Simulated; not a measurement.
# Mg: response to strain

Aim: deform Mg (equal xx and yy strain of -2 %) and compute stress, forces and field gradients with LAPW, PAW and all-electron datasets made for the crystal.

Program: an electronic-structure code. Level of theory: DFT LDA, scalar-relativistic. These are calculated values, not measurements.

### Step 1. The structure to begin with

It takes space group Fm-3m (No. 225, cubic). Conventional cell: a = 4.489 Å, b = 4.489 Å, c = 4.489 Å, α = 90.00°, β = 90.00°, γ = 90.00°. Mg (site symmetry m-3m) has 12 Mg at 3.17 Å as nearest neighbours.

Coordinates:

```cif
data_structure
_symmetry_space_group_name_H-M 'P 1'
_symmetry_Int_Tables_number 1
_cell_length_a 3.1739
_cell_length_b 3.1739
_cell_length_c 3.1739
_cell_angle_alpha 60.000
_cell_angle_beta 60.000
_cell_angle_gamma 60.000
_cell_volume 22.61
loop_
_atom_site_label
_atom_site_type_symbol
_atom_site_fract_x
_atom_site_fract_y
_atom_site_fract_z
_atom_site_occupancy
Mg1 Mg 0.00000 0.00000 0.00000 1
```

### Step 2. After the deformation

Space group Fm-3m before, I4/mmm after.

### Step 3. All-electron LAPW

The input, input.yaml:

```yaml
crystal:
  lattice:
    - [0.0, 2.19937088, 2.244256]
    - [2.19937088, 0.0, 2.244256]
    - [2.19937088, 2.19937088, 0.0]
  atoms:
    - { symbol: Mg, position: [0.0, 0.0, 0.0] }
kpoints:
  mp_grid: { grid: [16, 16, 16] }
  band_path:
    path:
      - [0.0, 0.0, 0.0]
      - [0.0, 0.5, 0.5]
      - [0.25, 0.75, 0.5]
      - [0.0, 0.5, 0.0]
      - [0.0, 0.0, 0.0]
      - [0.5, 0.5, 0.0]
      - [0.37005, 0.62995, 0.0]
      - [-0.37005, 0.37005, 0.0]
      - [0.0, 0.0, 0.0]
    npoints: 5
scf:
  occupations: { method: fermi_dirac, width: 0.03 }
hamiltonian:
  xc: lda
  pseudopotentials: { kind: all_electron, lapw: { basis_error: 0.001 } }
output:
  forces: true
  stress: true
  eigenvalues: true
```

On the command line:

```
> dft run input.yaml --threads 1 --pin off --max-ram 3072MiB --backend cpu --events-out ev --progress --plain --runs-dir out
```

Standard output, shortened:

```text
LAPW: plane waves up to 5.470 Å⁻¹, error target 1.0e-3 eV per atom; small_component_spin mean_spin; Mg in spheres of 1.555 Å, 10 of its electrons in bands, Dirac shells []
[...]
Pseudopotentials: kind: all_electron
Pseudopotential: Mg, LAPW, valence charge 10, Koelling and Harmon's equation, gaussian nucleus
Functional definition: SPW92
[...]
Crystal: 1 atoms, lattice volume = 21.712 Å³
Basis set: ecut = 113.99633641383924 eV, 59 PW (Γ), exchange–correlation at level 2
Bands: 9, of which v1, the nominal top of the filled ones, is band 5 counted from 1 (4 counted from 0)
Symmetry: 16 space group operations
Space group: I4/mmm (ITA 139), of the structure as read, at distance tolerance 2.8e-5 Å
k-points: 349 of 4096
[...]
SCF iter   1: F=—  HF=-5429.238869 eV  |F-HF|=—  |Δ(HF+E_count)|=         —  Δρ=7.08e-3  dr2=8.69e-3  ethr=8.71e-5  ⟨swp⟩=3.4  Hψ=25147  notcnv=0
[...]
SCF iter   5: F=-5429.228213 eV  HF=-5429.228213 eV  |F-HF|=3.96e-10  |Δ(HF+E_count)|=   1.09e-7  Δρ=2.15e-6  dr2=8.82e-10  ethr=7.33e-9  ⟨swp⟩=2.0  Hψ=8944  notcnv=0
[...]
NSCF: frozen V_eff on 41 k-points
SCF converged after 5 iterations
Free energy (F): -5429.228213 eV
[...]
E sigma→0 (E₀):  -5429.227472 eV
Entropy (-TS):   -0.001480 eV (-1.480 meV/atom)
Fermi energy:    5.646305 eV
[...]
--- Forces (eV/Å), atoms counted from 1 ---
  atom   1  Mg    -0.00000000     0.00000000     0.00000000
[...]
--- Stress (GPa, compression-positive) ---
        0.161053      -0.000000       0.000000
       -0.000000       0.161053       0.000000
        0.000000       0.000000       0.111423
  P = ⅓ Tr σ = 0.1445 GPa (1.445 kbar)
--- Band table (eV; the first three rows and the last of 349) ---
  k-point 0: bands = ["-69.5934", "-36.9926", "-36.9926", "-36.9906", "-1.5040", "18.1943", "18.3507", "18.3507", "20.3873"]
[...]
```

It took 7.6 s on 1 thread of Arm Neoverse V2, shared host; peak memory 0.26 GiB.

Read from it: pressure 0.14 GPa; no gap.

### Step 4. PAW with frozen cores

The input, input.yaml:

```yaml
crystal:
  lattice:
    - [0.0, 2.19937088, 2.244256]
    - [2.19937088, 0.0, 2.244256]
    - [2.19937088, 2.19937088, 0.0]
  atoms:
    - { symbol: Mg, position: [0.0, 0.0, 0.0] }
kpoints:
  mp_grid: { grid: [16, 16, 16] }
scf:
  occupations: { method: fermi_dirac, width: 0.03 }
hamiltonian:
  xc: lda
  pseudopotentials: { kind: paw }
output:
  forces: true
  stress: true
  eigenvalues: true
  efg: { contact_densities: true }
  write_density: true
  write_potential: true
  elf: true
  volumetric_format: npy
```

On the command line:

```
> dft run input.yaml --threads 1 --pin off --max-ram 3072MiB --backend cpu --events-out ev --progress --plain --runs-dir out
```

Standard output, shortened:

```text
[...]
Pseudopotentials: kind: paw
Pseudopotential: Mg, paw, valence charge 10, recommended cutoff 420 eV (normal)
[... 1 set-up line as earlier in the session ...]
[...]
Crystal: 1 atoms, lattice volume = 21.712 Å³
Basis set: ecut = 420 eV, 411 PW (Γ)
Bands: 9, of which v1, the nominal top of the filled ones, is band 5 counted from 1 (4 counted from 0)
[... 2 set-up lines as earlier in the session ...]
k-points: 349 of 4096
[...]
SCF iter   1: F=—  HF=-1901.592442 eV  |F-HF|=—  |Δ(HF+E_count)|=         —  Δρ=6.53e-3  dr2=3.05e-3  ethr=1.77e-3  ⟨swp⟩=6.0  Hψ=23242  notcnv=0
[...]
SCF iter   6: F=-1901.588605 eV  HF=-1901.588605 eV  |F-HF|=1.14e-11  |Δ(HF+E_count)|=  6.29e-10  Δρ=2.59e-7  dr2=1.09e-11  ethr=3.12e-11  ⟨swp⟩=4.9  Hψ=13321  notcnv=0
[...]
SCF converged after 6 iterations
Free energy (F): -1901.588605 eV
[...]
E sigma→0 (E₀):  -1901.587864 eV
Entropy (-TS):   -0.001482 eV (-1.482 meV/atom)
Fermi energy:    5.910488 eV
[...]
--- Forces (eV/Å), atoms counted from 1 ---
  atom   1  Mg     0.00000000    -0.00000000    -0.00000000
[...]
--- Stress (GPa, compression-positive) ---
        0.130834      -0.000000       0.000000
       -0.000000       0.130834       0.000000
        0.000000       0.000000       0.081153
  P = ⅓ Tr σ = 0.1143 GPa (1.143 kbar)
--- PAW observables at the nuclei: V_zz in 10²¹ V/m², potentials from the cell's mean, atoms counted from 1 ---
  atom   1  Mg V_zz =    -0.081557   η = 0.0000   by run symmetry: allowed
            electrostatic potential = -1098.422308 V   contact ρ = 7718.527332 e/Å³
--- Band table (eV; the first three rows and the last of 349) ---
  k-point 0: bands = ["-69.3352", "-36.7419", "-36.7419", "-36.7398", "-1.2385", "18.4440", "18.6008", "18.6008", "20.6365"]
[...]
```

It took 4.5 s on 1 thread of Arm Neoverse V2, shared host; peak memory 0.34 GiB.

In short: pressure 0.11 GPa; no gap; Vzz Mg -0.08 (η = 0.00) (10²¹ V/m²).

The fields are shown in the conventional cell of this run's space group, carried over from its grid by interpolation.

Density in a lattice plane of the grid's cell (edges 3.11 and 4.49 Å, at 0.000 of the third edge), which holds Mg.

Values in e/Å³, 12 rows by 8 columns:
```
11.25  3.25  0.19  0.11  0.10  0.11  0.19  3.25
 0.66  0.26  0.12  0.11  0.10  0.11  0.12  0.26
 0.11  0.11  0.10  0.10  0.10  0.10  0.10  0.11
 0.09  0.09  0.10  0.10  0.10  0.10  0.10  0.09
 0.08  0.08  0.09  0.10  0.10  0.10  0.09  0.08
 0.08  0.08  0.09  0.10  0.11  0.10  0.09  0.08
 0.08  0.08  0.09  0.10  0.10  0.10  0.09  0.08
 0.09  0.09  0.10  0.10  0.10  0.10  0.10  0.09
 0.11  0.11  0.10  0.10  0.10  0.10  0.10  0.11
 0.66  0.26  0.12  0.11  0.10  0.11  0.12  0.26
11.25  3.25  0.19  0.11  0.10  0.11  0.19  3.25
31.36 10.00  0.30  0.11  0.10  0.11  0.30 10.00
```
Columns run along the first of these edges and rows up along the second, over one cell in 8 and 12 even steps from the bottom left corner. Atoms in the plane (fractional): Mg at (0.00, 0.00).

ELF in the same plane.

Ten even steps from ' ' (0.06) to '@' (0.61):
```
--==**==    --##@@##--    ==**==
****++::  ..++%%@@%%++..  ::++**
----..    --##@@@@@@##--    ..--
      ..--##@@@@@@@@@@##--..    
..::--++##%%@@@@@@@@@@%%##++--::
++++**##%%@@@@@@@@@@@@@@%%##**++
****##%%%%@@@@@@@@@@@@@@%%%%##**
******##%%%%@@@@@@@@@@%%%%##****
++****####%%%%%%@@%%%%%%####****
++++****##%%%%%%%%%%%%%%##****++
++****####%%%%%%@@%%%%%%####****
******##%%%%@@@@@@@@@@%%%%##****
****##%%%%@@@@@@@@@@@@@@%%%%##**
++++**##%%@@@@@@@@@@@@@@%%##**++
..::--++##%%@@@@@@@@@@%%##++--::
      ..--##@@@@@@@@@@##--..    
----..    --##@@@@@@##--    ..--
****++::  ..++%%@@%%++..  ::++**
--==**==    --##@@##--    ==**==
::--****..  ::##%%##::  ..****--
```
Columns run along the first of these edges and rows up along the second, over one cell in 16 and 20 even steps from the bottom left corner. Atoms in the plane (fractional): Mg at (0.00, 0.00).

Both are smooth fields of the valence electrons: close to the nuclei they are not physical.

Maxima of ELF outside the ion cores: 0.61 between the atoms, 1.9 Å from Mg.

### Step 5. Datasets made for this crystal

input.yaml, as its differences from that of step 4:

```diff
@@ -13,3 +13,3 @@
   xc: lda
-  pseudopotentials: { kind: paw }
+  pseudopotentials: { kind: all_electron, datasets: crystal }
 output:
@@ -19,5 +19 @@
   efg: { contact_densities: true }
-  write_density: true
-  write_potential: true
-  elf: true
-  volumetric_format: npy
```

On the command line:

```
> dft run input.yaml --threads 1 --pin off --max-ram 3072MiB --backend cpu --events-out ev --progress --plain --runs-dir out
```

Standard output, shortened:

```text
[...]
[... 1 set-up line as earlier in the session ...]
Pseudopotential: Mg, paw, valence charge 2, recommended cutoff 120 eV (normal), Koelling and Harmon's equation, gaussian nucleus
[... 1 set-up line as earlier in the session ...]
[...]
Crystal: 1 atoms, lattice volume = 21.712 Å³
Basis set: ecut = 120 eV, 61 PW (Γ)
Bands: 5, of which v1, the nominal top of the filled ones, is band 1 counted from 1 (0 counted from 0)
[... 2 set-up lines as earlier in the session ...]
k-points: 349 of 4096
[...]
SCF iter   1: F=—  HF=-5429.252329 eV  |F-HF|=—  |Δ(HF+E_count)|=         —  Δρ=1.20e-2  dr2=3.84e-2  ethr=1.87e-3  ⟨swp⟩=3.2  Hψ=10949  notcnv=0
[...]
SCF iter   5: F=-5429.228420 eV  HF=-5429.228420 eV  |F-HF|=6.33e-10  |Δ(HF+E_count)|=   3.43e-6  Δρ=7.86e-7  dr2=1.17e-10  ethr=4.14e-8  ⟨swp⟩=2.0  Hψ=2121  notcnv=0  defer=4
[...]
Past the cutoffs: a stress includes 0.0002 GPa for waves and charges beyond them, in addition to the slope of what the spheres take
In the spheres:  the bands' charges fall short by 2.1e-7 e at most (sound up to 1e-3)
Fermi energy:    5.646306 eV
[...]
  The terms above E_closure are by the made datasets' own strengths, without shells solved beside the bands.
--- Forces (eV/Å), atoms counted from 1 ---
  atom   1  Mg     0.00000000    -0.00000000     0.00000000
[...]
--- Stress (GPa, compression-positive) ---
        0.157241      -0.000000       0.000000
       -0.000000       0.157241       0.000000
        0.000000       0.000000       0.107494
  P = ⅓ Tr σ = 0.1407 GPa (1.407 kbar)
--- PAW observables at the nuclei: V_zz in 10²¹ V/m², potentials from the cell's mean, atoms counted from 1 ---
  atom   1  Mg V_zz =    -0.085018   η = -0.0000   by run symmetry: allowed
            electrostatic potential = -1096.463183 V   contact ρ = 7722.803932 e/Å³
--- Band table (eV; the first three rows and the last of 349) ---
  k-point 0: bands = ["-1.5040", "18.1944", "18.3507"]
[...]
```

It took 3.5 s on 1 thread of Arm Neoverse V2, shared host; peak memory 0.26 GiB.

Result: pressure 0.14 GPa; no gap; Vzz Mg -0.09 (η = 0.00) (10²¹ V/m²).

### Step 6. Stress and forces compared

Stress (GPa, compression positive):

```
          method    xx    yy    zz    yz    xz    xy
            LAPW  0.16  0.16  0.11  0.00  0.00  0.00
             PAW  0.13  0.13  0.08  0.00  0.00  0.00
crystal datasets  0.16  0.16  0.11  0.00  0.00  0.00
```

| method | pressure (GPa) | Vzz Mg (10²¹ V/m²) | SCF cycles, all passes |
| --- | --- | --- | --- |
| LAPW | 0.14 | – | 5 |
| PAW | 0.11 | -0.08 | 6 |
| crystal datasets | 0.14 | -0.09 | 5 |

### Step 7. Results

| quantity | value |
| --- | --- |
| pressure | LAPW 0.14, PAW 0.11, crystal datasets 0.14 GPa |
| largest shear or deviatoric stress (LAPW) | 0.03 GPa |

The largest part of the stress beyond the pressure is 0.03 GPa in size, in the zz component. No run of the undeformed cell stands beside it, so the pressure holds what the given cell had before the change. PAW: stress within 0.03 GPa of LAPW. Crystal datasets: stress within 0.01 GPa of LAPW.
